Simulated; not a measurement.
# Sn3Te2Se: what a guessed cell relaxes into

Where does this trial cell of Sn3Te2Se go when cell and atoms are let free?

Computed with an electronic-structure code (DFT PBE, scalar-relativistic, plane waves, PAW, unless a step's input says otherwise).

## (1) The system as given

It takes space group P6mm (No. 183, hexagonal). Conventional cell: a = 6.605 Å, b = 6.605 Å, c = 4.878 Å, α = 90.00°, β = 90.00°, γ = 120.00°. Sn (site symmetry 2mm) is surrounded by 4 Te at 3.09 to 3.10 Å and 4 Sn at 3.30 Å and 2 Se at 3.44 Å. Te (site symmetry 3m) has 6 Sn at 3.09 to 3.10 Å in its first shell of neighbours. Se (site symmetry 6mm) has 6 Sn at 3.44 Å in its first shell of neighbours.

As a file:

```
Sn Te Se
1.0
     6.60474    0.00000    0.00000
    -3.30237    5.71988    0.00000
     0.00000    0.00000    4.87814
Sn Te Se
3 2 1
Direct
  0.00000 0.50000 0.99502
  0.50000 0.00000 0.99502
  0.50000 0.50000 0.99502
  0.66667 0.33333 0.49615
  0.33333 0.66667 0.49615
  0.00000 0.00000 0.19263
```

Recipe of the guess: species swapped into a database cell of NaSn2Pd3 (P6mm, No. 183), with Se on the Na sites, Te on the Sn sites and Sn on the Pd sites. The dimensions are guesses.

## (2) Probe: one point on a coarse mesh

Contents of input.yaml:

```yaml
crystal:
  lattice:
    - [6.60474471, 0.0, 0.0]
    - [-3.30237236, 5.71987671, 0.0]
    - [0.0, 0.0, 4.87814299]
  atoms:
    - { symbol: Sn, position: [0.0, 0.5, 0.99502307] }
    - { symbol: Sn, position: [0.5, 0.0, 0.99502307] }
    - { symbol: Sn, position: [0.5, 0.5, 0.99502307] }
    - { symbol: Te, position: [0.66666667, 0.33333333, 0.49614772] }
    - { symbol: Te, position: [0.33333333, 0.66666667, 0.49614772] }
    - { symbol: Se, position: [0.0, 0.0, 0.19263026] }
basis:
  ecutwfc: 420
kpoints:
  mp_grid: { grid: [3, 3, 4] }
hamiltonian:
  xc: pbe
scf:
  occupations: { method: gaussian, width: 0.1 }
  lower_state_search: "off"
output:
  forces: true
  stress: true
  eigenvalues: true
```

Launch:

```console
dft run input.yaml --threads 1 --pin off --max-ram 2560MiB --backend cpu --events-out ev --progress --plain --runs-dir out
```

The program printed (excerpt; [...] marks lines left out):

```text
Warning: RAYON_NUM_THREADS=1 ignored (pool sized by the plan → 1); use --threads N
[...]
Pseudopotentials: kind: paw
Pseudopotential: Sn, paw, valence charge 14, recommended cutoff 420 eV (normal), Sn.paw
Pseudopotential: Te, paw, valence charge 16, recommended cutoff 420 eV (normal), Te.paw
Pseudopotential: Se, paw, valence charge 16, recommended cutoff 420 eV (normal), Se.paw
Functional definition: PBE
[...]
Crystal: 6 atoms, lattice volume = 184.288 Å³
Basis set: ecut = 420 eV, 3557 PW (Γ), exchange–correlation on 90×90×72 points (8 copies of the dense FFT grid, shifted against one another)
Bands: 54, of which v1, the nominal top of the filled ones, is band 45 counted from 1 (44 counted from 0)
[...]
SCF converged after 7 iterations
Free energy (F): -37501.021571 eV
[...]
E sigma→0 (E₀):  -37501.021567 eV
Entropy (-TS):   -0.000007 eV (-0.001 meV/atom)
Fermi energy:    8.591109 eV
[...]
--- Forces (eV/Å), atoms counted from 1 ---
  atom   1  Sn    -0.00000000     0.00000000     0.04585116
  atom   2  Sn     0.00000000     0.00000000     0.04585116
  atom   3  Sn     0.00000000    -0.00000000     0.04585116
  atom   4  Te    -0.00000000    -0.00000000     0.31809801
  atom   5  Te     0.00000000     0.00000000     0.31809801
  atom   6  Se     0.00000000     0.00000000    -0.77371527
[...]
--- Stress (GPa, compression-positive) ---
        2.940382       0.000000       0.000000
        0.000000       2.940382      -0.000000
        0.000000       0.000000       2.972541
  P = ⅓ Tr σ = 2.9511 GPa (29.511 kbar)
--- Band table (eV; the first three rows and the last of 9) ---
[...]
```

Run time: 14 s. Hardware: 1 thread of AMD EPYC (Zen 3), shared host; peak memory 0.45 GiB.

From the probe: pressure 3.0 GPa, largest force 0.77 eV/Å, gap on this mesh none (metal). A guess like this is first relaxed loosely on the coarse mesh.

## (3) Coarse relaxation

input.yaml: that of step 2 with these lines changed.

```diff
@@ -25 +25,6 @@
   eigenvalues: true
+relax:
+  adjacent_minimum: "off"
+  f_tol: 0.04
+  max_steps: 70
+  cell: { stress_tol: 0.4 }
```

Launch:

```console
dft run input.yaml --threads 1 --pin off --max-ram 2560MiB --backend cpu --events-out ev --progress --plain --runs-dir out
```

The program printed:

```text
Warning: RAYON_NUM_THREADS=1 ignored (pool sized by the plan → 1); use --threads N
Engine: dft, x86_64-unknown-linux-gnu
[... 5 set-up lines as earlier in the session ...]
  parameter kappa = 0.804
  parameter beta = 0.06672455060314922
  exchange = pbe_x(kappa = kappa, mu = beta*pi^2/3)
  correlation = pbe_c(beta = beta)
Crystal: 6 atoms, lattice volume = 184.288 Å³
Basis set: ecut = 420 eV, 3557 PW (Γ), exchange–correlation on 90×90×72 points (8 copies of the dense FFT grid, shifted against one another)
Bands: 54, of which v1, the nominal top of the filled ones, is band 45 counted from 1 (44 counted from 0)
Symmetry: 12 space group operations
Space group: P6mm (ITA 183), of the structure as read, at distance tolerance 5.7e-5 Å
k-points: 9 of 36 (time reversal used)
Non-local potential: Sn, projectors of the file, l = 0: 2, l = 1: 2, l = 2: 2, l = 3: 2
Non-local potential: Te, projectors of the file, l = 0: 2, l = 1: 2, l = 2: 2, l = 3: 2
Non-local potential: Se, projectors of the file, l = 0: 2, l = 1: 2, l = 2: 3, l = 3: 1
PAW form: soft (Blöchl's): semilocal exchange-correlation on the pseudo side does not see the compensation charge
PAW one-centre angular grid: Sn, 590 points (default); XC on 64 Gauss nodes
PAW one-centre angular grid: Te, 590 points (default); XC on 64 Gauss nodes
PAW one-centre angular grid: Se, 590 points (default); XC on 64 Gauss nodes
Initial density: superposition of atomic densities (neutral atoms: chi_scale 0, normalization atom), corrected by the library's trained network
Initial wavefunctions: pseudopotential atomic-orbital guess
Functional: x = pbe(κ = 0.804, μ = 0.2195149727645171), c = pbe(β = 0.06672455060314922)
SCF iter   1: F=—  HF=-37501.028488 eV  |F-HF|=—  |Δ(HF+E_count)|=         —  Δρ=2.42e-3  dr2=2.63e-2  ethr=1.77e-3  ⟨swp⟩=8.3  Hψ=2021  notcnv=0  defer=1
preconditioner: auto → Resta (q_TF=auto, 2.421 Å⁻¹)  ε∞=2.7  [insulator: Δε(μ)=0.591 eV  Ē_g=16.185 eV  σ=0.100 eV  W_gap=1.00  n_scr=44 (ndim 8)  ℏωp=21.2 eV  f_vac=0.068  D(μ)=0.00/eV (n_scr^D=0)  ε∞_Penn≈2.7]
SCF iter   2: F=—  HF=-37501.021542 eV  |F-HF|=—  |Δ(HF+E_count)|=   6.95e-3  Δρ=1.22e-3  dr2=3.33e-3  ethr=2.92e-5  ⟨swp⟩=2.0  Hψ=927  notcnv=0  defer=1
SCF iter   3: F=—  HF=-37501.021432 eV  |F-HF|=—  |Δ(HF+E_count)|=   1.10e-4  Δρ=5.70e-4  dr2=8.13e-4  ethr=3.70e-6  ⟨swp⟩=2.0  Hψ=861  notcnv=0  defer=1
SCF iter   4: F=—  HF=-37501.021538 eV  |F-HF|=—  |Δ(HF+E_count)|=   1.06e-4  Δρ=2.06e-4  dr2=6.64e-5  ethr=9.04e-7  ⟨swp⟩=2.0  Hψ=585  notcnv=0  defer=1
SCF iter   5: F=—  HF=-37501.021561 eV  |F-HF|=—  |Δ(HF+E_count)|=   2.28e-5  Δρ=6.76e-5  dr2=7.60e-6  ethr=7.38e-8  ⟨swp⟩=2.0  Hψ=593  notcnv=0  defer=1
SCF iter   6: F=—  HF=-37501.021570 eV  |F-HF|=—  |Δ(HF+E_count)|=   9.06e-6  Δρ=1.31e-5  dr2=5.22e-7  ethr=8.44e-9  ⟨swp⟩=2.0  Hψ=593  notcnv=0  defer=1
SCF iter   7: F=-37501.021571 eV  HF=-37501.021571 eV  |F-HF|=4.51e-8  |Δ(HF+E_count)|=   6.97e-7  Δρ=4.77e-6  dr2=7.75e-8  ethr=1.11e-10  ⟨swp⟩=10.6  Hψ=2231  notcnv=0
SCF 1 converged in 7 iterations: F = -37501.021571 eV  dr2 = 7.75e-8
relax step   1: F+E_penalty+E_count = -37501.02157073 eV  Δ(F+E_penalty+E_count) = +0.000e0 eV  max|allowed force component| = 7.737e-1 eV/Å  Δτ_max = 0.0000 Å  P = +2.951 GPa  Ω = 184.288 Å³  (7 SCF iters, dr2 threshold 1.00e-7 eV, accepted)
Crystal: 6 atoms, lattice volume = 193.984 Å³
Basis set: ecut = 420 eV, 3761 PW (Γ), exchange–correlation on 90×90×72 points (8 copies of the dense FFT grid, shifted against one another)
Initial density: handed on by an earlier stage of this run
Initial wavefunctions: those handed on with the density
iter 1 solved again at ethr=1.68e-4 eV; its pass at ethr=3.10e-3 eV (dr2=1.52e-1 eV) is discarded
SCF iter   1: F=—  HF=-37501.337469 eV  |F-HF|=—  |Δ(HF+E_count)|=         —  Δρ=8.40e-3  dr2=1.52e-1  ethr=1.68e-4  ⟨swp⟩=1.0  Hψ=2305  notcnv=0
preconditioner: auto → Resta (q_TF=auto, 2.401 Å⁻¹)  ε∞=2.7  [insulator: Δε(μ)=0.617 eV  Ē_g=16.040 eV  σ=0.100 eV  W_gap=1.00  n_scr=44 (ndim 8)  ℏωp=20.7 eV  f_vac=0.084  D(μ)=0.00/eV (n_scr^D=0)  ε∞_Penn≈2.7]
SCF iter   2: F=—  HF=-37501.289295 eV  |F-HF|=—  |Δ(HF+E_count)|=   4.82e-2  Δρ=3.32e-3  dr2=2.04e-2  ethr=1.68e-4  ⟨swp⟩=2.0  Hψ=946  notcnv=0
SCF iter   3: F=—  HF=-37501.284404 eV  |F-HF|=—  |Δ(HF+E_count)|=   4.89e-3  Δρ=1.15e-3  dr2=6.61e-3  ethr=2.26e-5  ⟨swp⟩=2.0  Hψ=941  notcnv=0
SCF iter   4: F=—  HF=-37501.283512 eV  |F-HF|=—  |Δ(HF+E_count)|=   8.92e-4  Δρ=3.87e-4  dr2=4.71e-4  ethr=7.35e-6  ⟨swp⟩=2.0  Hψ=885  notcnv=0
SCF iter   5: F=—  HF=-37501.283755 eV  |F-HF|=—  |Δ(HF+E_count)|=   2.43e-4  Δρ=1.38e-4  dr2=7.87e-5  ethr=5.24e-7  ⟨swp⟩=2.0  Hψ=915  notcnv=0
SCF iter   6: F=—  HF=-37501.283765 eV  |F-HF|=—  |Δ(HF+E_count)|=   9.54e-6  Δρ=4.05e-5  dr2=5.27e-6  ethr=8.75e-8  ⟨swp⟩=2.0  Hψ=595  notcnv=0
SCF iter   7: F=-37501.283771 eV  HF=-37501.283771 eV  |F-HF|=4.68e-7  |Δ(HF+E_count)|=   6.35e-6  Δρ=1.15e-5  dr2=3.81e-7  ethr=6.67e-10  ⟨swp⟩=5.7  Hψ=2547  notcnv=0
SCF 2 converged in 7 iterations: F = -37501.283771 eV  dr2 = 3.81e-7
relax step   2: F+E_penalty+E_count = -37501.28377133 eV  Δ(F+E_penalty+E_count) = -2.622e-1 eV  max|allowed force component| = 5.104e-1 eV/Å  Δτ_max = 0.1938 Å  P = +0.650 GPa  Ω = 193.984 Å³  energy of the carried Pulay correction = -1.688e-3 eV  (7 SCF iters, dr2 threshold 6.00e-7 eV, accepted)
Crystal: 6 atoms, lattice volume = 197.213 Å³
Basis set: ecut = 420 eV, 3809 PW (Γ), exchange–correlation on 90×90×72 points (8 copies of the dense FFT grid, shifted against one another)
iter 1 solved again at ethr=1.43e-4 eV; its pass at ethr=3.10e-3 eV (dr2=1.29e-1 eV) is discarded
SCF iter   1: F=—  HF=-37501.450263 eV  |F-HF|=—  |Δ(HF+E_count)|=         —  Δρ=8.46e-3  dr2=1.30e-1  ethr=1.43e-4  ⟨swp⟩=1.6  Hψ=2391  notcnv=0
preconditioner: auto → Resta (q_TF=auto, 2.394 Å⁻¹)  ε∞=2.6  [insulator: Δε(μ)=0.708 eV  Ē_g=16.034 eV  σ=0.100 eV  W_gap=1.00  n_scr=44 (ndim 8)  ℏωp=20.5 eV  f_vac=0.088  D(μ)=0.00/eV (n_scr^D=0)  ε∞_Penn≈2.6]
SCF iter   2: F=—  HF=-37501.404835 eV  |F-HF|=—  |Δ(HF+E_count)|=   4.54e-2  Δρ=3.40e-3  dr2=1.88e-2  ethr=1.43e-4  ⟨swp⟩=2.0  Hψ=944  notcnv=0
SCF iter   3: F=—  HF=-37501.399246 eV  |F-HF|=—  |Δ(HF+E_count)|=   5.59e-3  Δρ=6.47e-4  dr2=1.62e-3  ethr=2.09e-5  ⟨swp⟩=2.0  Hψ=957  notcnv=0
SCF iter   4: F=—  HF=-37501.399436 eV  |F-HF|=—  |Δ(HF+E_count)|=   1.89e-4  Δρ=3.76e-4  dr2=6.28e-4  ethr=1.80e-6  ⟨swp⟩=2.0  Hψ=888  notcnv=0
SCF iter   5: F=—  HF=-37501.399452 eV  |F-HF|=—  |Δ(HF+E_count)|=   1.65e-5  Δρ=1.03e-4  dr2=3.50e-5  ethr=6.98e-7  ⟨swp⟩=2.0  Hψ=888  notcnv=0
SCF iter   6: F=—  HF=-37501.399484 eV  |F-HF|=—  |Δ(HF+E_count)|=   3.20e-5  Δρ=3.96e-5  dr2=4.33e-6  ethr=3.88e-8  ⟨swp⟩=2.0  Hψ=891  notcnv=0
SCF iter   7: F=-37501.399489 eV  HF=-37501.399489 eV  |F-HF|=3.70e-7  |Δ(HF+E_count)|=   4.70e-6  Δρ=9.88e-6  dr2=2.77e-7  ethr=6.67e-10  ⟨swp⟩=7.0  Hψ=2236  notcnv=0
SCF 3 converged in 7 iterations: F = -37501.399489 eV  dr2 = 2.77e-7
relax step   3: F+E_penalty+E_count = -37501.39948918 eV  Δ(F+E_penalty+E_count) = -1.157e-1 eV  max|allowed force component| = 2.603e-1 eV/Å  Δτ_max = 0.1942 Å  P = +0.247 GPa  Ω = 197.213 Å³  energy of the carried Pulay correction = -2.231e-3 eV  (7 SCF iters, dr2 threshold 6.00e-7 eV, accepted)
[... 13 lines left out ...]
relax step   4: F+E_penalty+E_count = -37501.49610626 eV  Δ(F+E_penalty+E_count) = -9.662e-2 eV  max|allowed force component| = 2.434e-1 eV/Å  Δτ_max = 0.2000 Å  P = +0.155 GPa  Ω = 200.558 Å³  energy of the carried Pulay correction = -2.784e-3 eV  (8 SCF iters, dr2 threshold 6.00e-7 eV, accepted)
[... 13 lines left out ...]
relax step   5: F+E_penalty+E_count = -37501.46273698 eV  Δ(F+E_penalty+E_count) = +3.337e-2 eV  max|allowed force component| = 7.054e-1 eV/Å  Δτ_max = 0.1968 Å  P = +1.650 GPa  Ω = 205.277 Å³  energy of the carried Pulay correction = -3.548e-3 eV  (8 SCF iters, dr2 threshold 6.00e-7 eV, rejected (line search))
[... 15 lines left out ...]
relax step   6: F+E_penalty+E_count = -37501.55024972 eV  Δ(F+E_penalty+E_count) = -5.414e-2 eV  max|allowed force component| = 1.257e-1 eV/Å  Δτ_max = 0.0739 Å  P = -0.011 GPa  Ω = 205.049 Å³  energy of the carried Pulay correction = -3.512e-3 eV  (10 SCF iters, accepted)
[... 12 lines left out ...]
relax step   7: F+E_penalty+E_count = -37501.55625814 eV  Δ(F+E_penalty+E_count) = -6.008e-3 eV  max|allowed force component| = 1.913e-1 eV/Å  Δτ_max = 0.0678 Å  P = +0.438 GPa  Ω = 208.493 Å³  energy of the carried Pulay correction = -4.059e-3 eV  (7 SCF iters, dr2 threshold 6.00e-7 eV, accepted)
[... 10 lines left out ...]
relax step   8: F+E_penalty+E_count = -37501.56258774 eV  Δ(F+E_penalty+E_count) = -6.330e-3 eV  max|allowed force component| = 2.463e-2 eV/Å  Δτ_max = 0.0175 Å  P = -0.085 GPa  Ω = 209.235 Å³  energy of the carried Pulay correction = -4.175e-3 eV  (6 SCF iters, dr2 threshold 6.00e-7 eV, accepted)
Basis set: ecut = 420 eV, 4133 PW (Γ), exchange–correlation on 96×96×72 points (8 copies of the dense FFT grid, shifted against one another)
Initial wavefunctions: pseudopotential atomic-orbital guess (no wavefunctions were taken with the density)
iter 1 solved again at ethr=4.38e-7 eV; its pass at ethr=3.10e-3 eV (dr2=3.94e-4 eV) is discarded
SCF iter   1: F=—  HF=-37501.549810 eV  |F-HF|=—  |Δ(HF+E_count)|=         —  Δρ=5.50e-4  dr2=1.84e-5  ethr=4.38e-7  ⟨swp⟩=3.3  Hψ=3281  notcnv=0
preconditioner: auto → Resta (q_TF=auto, 2.370 Å⁻¹)  ε∞=4.5  [insulator: Δε(μ)=0.503 eV  Ē_g=7.561 eV  σ=0.100 eV  W_gap=1.00  n_scr=44 (ndim 8)  ℏωp=14.1 eV  f_vac=0.108  D(μ)=0.00/eV (n_scr^D=0)  ε∞_Penn≈4.5]
SCF iter   2: F=—  HF=-37501.561759 eV  |F-HF|=—  |Δ(HF+E_count)|=   1.19e-2  Δρ=2.77e-4  dr2=4.15e-6  ethr=2.04e-8  ⟨swp⟩=3.7  Hψ=952  notcnv=0
SCF iter   3: F=—  HF=-37501.566345 eV  |F-HF|=—  |Δ(HF+E_count)|=   4.59e-3  Δρ=3.08e-5  dr2=3.22e-7  ethr=4.61e-9  ⟨swp⟩=2.8  Hψ=677  notcnv=0
SCF iter   4: F=—  HF=-37501.566400 eV  |F-HF|=—  |Δ(HF+E_count)|=   5.51e-5  Δρ=3.80e-6  dr2=1.13e-7  ethr=3.57e-10  ⟨swp⟩=2.0  Hψ=622  notcnv=0
SCF iter   5: F=—  HF=-37501.566400 eV  |F-HF|=—  |Δ(HF+E_count)|=   6.16e-8  Δρ=3.19e-6  dr2=6.01e-8  ethr=1.26e-10  ⟨swp⟩=2.0  Hψ=891  notcnv=0
SCF iter   6: F=-37501.566400 eV  HF=-37501.566400 eV  |F-HF|=4.66e-9  |Δ(HF+E_count)|=   4.50e-9  Δρ=6.83e-7  dr2=2.07e-9  ethr=4.27e-12  ⟨swp⟩=4.3  Hψ=2135  notcnv=0
SCF 9 converged in 6 iterations: F = -37501.566400 eV  dr2 = 2.07e-9
relax step   9: F+E_penalty+E_count = -37501.56640010 eV  Δ(F+E_penalty+E_count) = -3.812e-3 eV  max|allowed force component| = 2.555e-2 eV/Å  Δτ_max = 0.0000 Å  P = -0.093 GPa  Ω = 209.235 Å³  stress off target by 1.12e-1 GPa  SCF on the basis re-selected at this cell (its energy is not comparable with the rows above)  (6 SCF iters)
basis re-selected at this cell: Δ(F+E_penalty+E_count) = -3.812e-3 eV, ΔP = -0.008 GPa vs the last step (what re-selecting the basis moved, of the pressure what is left beyond the Pulay correction that the steps carried, after the strain that the cell walked since its last selection, with what the two solves' SCF thresholds leave and, on support functions, any second-order correction that the steps lacked; it is no measure of the basis error at this ecutwfc). The dense FFT grid was sized anew with the basis: this SCF ran on 48×48×36 points, the steps before it on 45×45×36, so part of this shift can come from that change (see relax.cell in the input reference). This SCF's stress stands 1.12e-1 GPa from its target on what of the cell is left free (relax.cell.stress_tol is 4.00e-1 GPa) and its largest allowed force component is 2.55e-2 eV/Å (relax.f_tol is 4.00e-2 eV/Å): within both
SCF converged after 6 iterations
Free energy (F): -37501.566400 eV
Harris-Foulkes:  -37501.566400 eV  (|F-HF|=4.66e-9)
Internal energy: -37501.566383 eV  (E = F + TS)
E sigma→0 (E₀):  -37501.566392 eV
Entropy (-TS):   -0.000017 eV (-0.003 meV/atom)
Fermi energy:    6.905486 eV
--- Per-component energies (eV) ---
  E_band       = -1369.209621
  E_kinetic    = 1031.670869
  E_local      = -9002.307767  (includes V_loc(G=0)·N_el)
  E_nonlocal   = -1313.988054
  E_hartree    = 5051.339664
  E_xc         = -1499.358245
  E_vxc        = -591.939936  (∫ρ·V_xc dr)
  E_paw        = -23637.734989  (= ΣΔE_a)
  E_vpaw       = -1595.325411  (= ΣTr[D̂ρ^β])
  E_aug_tail   = -0.000979  (compensation charges beyond the density's cutoff)
  E_ewald      = -8131.186881
  E_smearing   = -0.000017  (= −TS)
  E_closure    = 0.000000  (closes the sum)
  Σ components = -37501.566400   (vs F -37501.566400, Δ=0.00e0)
--- Forces (eV/Å), atoms counted from 1 ---
  atom   1  Sn    -0.00000000    -0.00000000    -0.01745400
  atom   2  Sn     0.00000000    -0.00000000    -0.01745400
  atom   3  Sn     0.00000000    -0.00000000    -0.01745400
  atom   4  Te    -0.00000000     0.00000000     0.02554554
  atom   5  Te     0.00000000    -0.00000000     0.02554554
  atom   6  Se     0.00000000     0.00000000     0.00127358
  max |Σ_I F_I| component: 2.68e-6 eV/Å
--- Stress (GPa, compression-positive) ---
       -0.111887      -0.000000       0.000000
        0.000000      -0.111887      -0.000000
        0.000000       0.000000      -0.055354
  P = ⅓ Tr σ = -0.0930 GPa (-0.930 kbar)
--- Band table (eV; the first three rows and the last of 9) ---
  k-point 0: bands = ["-39.8394", "-39.8394", "-39.6969", "-39.6969", "-39.6498", "-29.7496", "-29.7478", "-29.7259", "-29.7259", "-29.7251", "-29.7251", "-29.6467", "-29.6467", "-29.6446", "-29.6446", "-14.7980", "-14.7849", "-14.7849", "-14.7526", "-14.7141", "-14.7063", "-14.7063", "-14.6964", "-14.6964", "-14.6761", "-14.6761", "-14.6753", "-14.6470", "-14.6470", "-14.6420", "-5.2958", "-4.2425", "-3.7855", "0.3765", "0.3765", "0.3930", "2.9861", "3.4348", "3.4348", "3.8592", "5.9048", "5.9048", "5.9865", "6.1872", "6.1872", "6.6220", "8.2634", "8.2634", "9.7674", "9.7674", "10.4659", "11.0314", "11.8901", "11.8901"]
  k-point 1: bands = ["-39.8394", "-39.8394", "-39.6969", "-39.6969", "-39.6498", "-29.7495", "-29.7477", "-29.7259", "-29.7259", "-29.7251", "-29.7251", "-29.6467", "-29.6467", "-29.6446", "-29.6446", "-14.7980", "-14.7848", "-14.7848", "-14.7543", "-14.7126", "-14.7069", "-14.7069", "-14.6960", "-14.6960", "-14.6764", "-14.6764", "-14.6753", "-14.6463", "-14.6463", "-14.6420", "-5.1155", "-4.2763", "-3.6702", "-0.7097", "0.5783", "0.5783", "2.6198", "3.6063", "3.6063", "4.6062", "4.6062", "4.7405", "6.0297", "6.0297", "6.4311", "7.9558", "9.2707", "9.2707", "10.1246", "10.1246", "10.6081", "11.1099", "11.6179", "11.6179"]
  k-point 2: bands = ["-39.8394", "-39.8394", "-39.6969", "-39.6969", "-39.6498", "-29.7495", "-29.7477", "-29.7260", "-29.7260", "-29.7250", "-29.7250", "-29.6467", "-29.6467", "-29.6446", "-29.6446", "-14.7981", "-14.7848", "-14.7848", "-14.7560", "-14.7110", "-14.7075", "-14.7075", "-14.6957", "-14.6957", "-14.6766", "-14.6766", "-14.6754", "-14.6456", "-14.6456", "-14.6420", "-4.8621", "-4.3602", "-3.5430", "-1.4357", "0.8424", "0.8424", "1.8864", "3.7332", "3.7332", "3.8194", "3.8194", "5.8039", "5.8039", "5.9580", "7.1510", "8.9338", "8.9338", "9.2526", "9.9460", "11.1937", "11.6500", "11.6500", "11.8378", "11.8378"]
  k-point 8: bands = ["-39.8394", "-39.8394", "-39.6969", "-39.6969", "-39.6498", "-29.7486", "-29.7486", "-29.7260", "-29.7255", "-29.7255", "-29.7250", "-29.6475", "-29.6456", "-29.6456", "-29.6438", "-14.7675", "-14.7473", "-14.7473", "-14.7246", "-14.7246", "-14.7114", "-14.7114", "-14.6969", "-14.6951", "-14.6885", "-14.6841", "-14.6841", "-14.6797", "-14.6797", "-14.6626", "-4.4335", "-4.2138", "-4.2138", "-0.9710", "-0.9710", "0.7604", "3.4957", "3.8594", "3.8594", "4.8724", "4.8724", "6.1566", "6.2764", "6.6477", "6.6477", "7.4839", "8.4162", "8.4162", "9.6459", "9.6893", "9.6893", "10.7121", "10.7121", "10.8966"]
--- Relaxed structure (8 steps of the walk, 7 accepted, 1 SCFs on fresh bases) ---
  F+E_penalty+E_count = -37501.56640010 eV   max|allowed force component| = 2.555e-2 eV/Å   (the final SCF, on the basis selected at the relaxed cell)
  cell:  # Å, volume = 209.2353 Å³
    - [6.821919303301261, 2.981672420486165e-9, 5.960730827455326e-34]
    - [-3.4109596542328346, 5.907955417735494, -2.0124633557449614e-34]
    - [4.402486176416836e-34, 8.254661580781568e-35, 5.191479111035425]
  atoms:
    - { symbol: Sn, position: [-5.551115123125783e-17, 0.5, 0.9918841852806903] }
    - { symbol: Sn, position: [0.5, 5.1698788270705513e-26, 0.9918841852806903] }
    - { symbol: Sn, position: [0.5, 0.5, 0.9918841852806903] }
    - { symbol: Te, position: [0.6666666666666666, 0.33333333333333337, 0.5681508100337597] }
    - { symbol: Te, position: [0.3333333333333333, 0.6666666666666666, 0.5681508100337597] }
    - { symbol: Se, position: [2.6178985346745015e-35, 9.002270438120514e-35, 0.05804073409041029] }
```

Wall time 2.7 min (1 thread of AMD EPYC (Zen 3), shared host); peak memory 0.49 GiB.

The steps of the relaxation:

```
step  energy from step 1 (eV/cell)  largest force component (eV/Å)  pressure (GPa)  volume (Å³)
   1                        0.0000                          0.7737            2.95       184.29
   2                       -0.2622                          0.5104            0.65       193.98
   3                       -0.3779                          0.2603            0.25       197.21
   4                       -0.4745                          0.2434            0.16       200.56
   5                       -0.4412                          0.7054            1.65       205.28
   6                       -0.5287                          0.1257           -0.01       205.05
   7                       -0.5347                          0.1913            0.44       208.49
   8                       -0.5410                          0.0246           -0.09       209.24
   9                       -0.5448                          0.0255           -0.09       209.24
```

Step 1 is the start. Step 9 repeats the geometry before it on a plane-wave basis chosen anew for that cell, so its energy need not be comparable with the rows above. Step 5 was tried and not accepted.

|  | before | after | change |
| --- | --- | --- | --- |
| a (Å) | 6.605 | 6.822 | +3.3 % |
| b (Å) | 6.605 | 6.822 | +3.3 % |
| c (Å) | 4.878 | 5.191 | +6.4 % |
| volume (Å³/atom) | 30.71 | 34.87 | +13.5 % |
| shortest distance (Å) | 3.092 | 2.953 | -4.5 % |
| space group (0.01 Å) | P6mm | P6mm | same |


Forces and stress were held to the start's 12 operations: a distortion of lower symmetry was not tested.

(Part 1 of 2 ends here.)
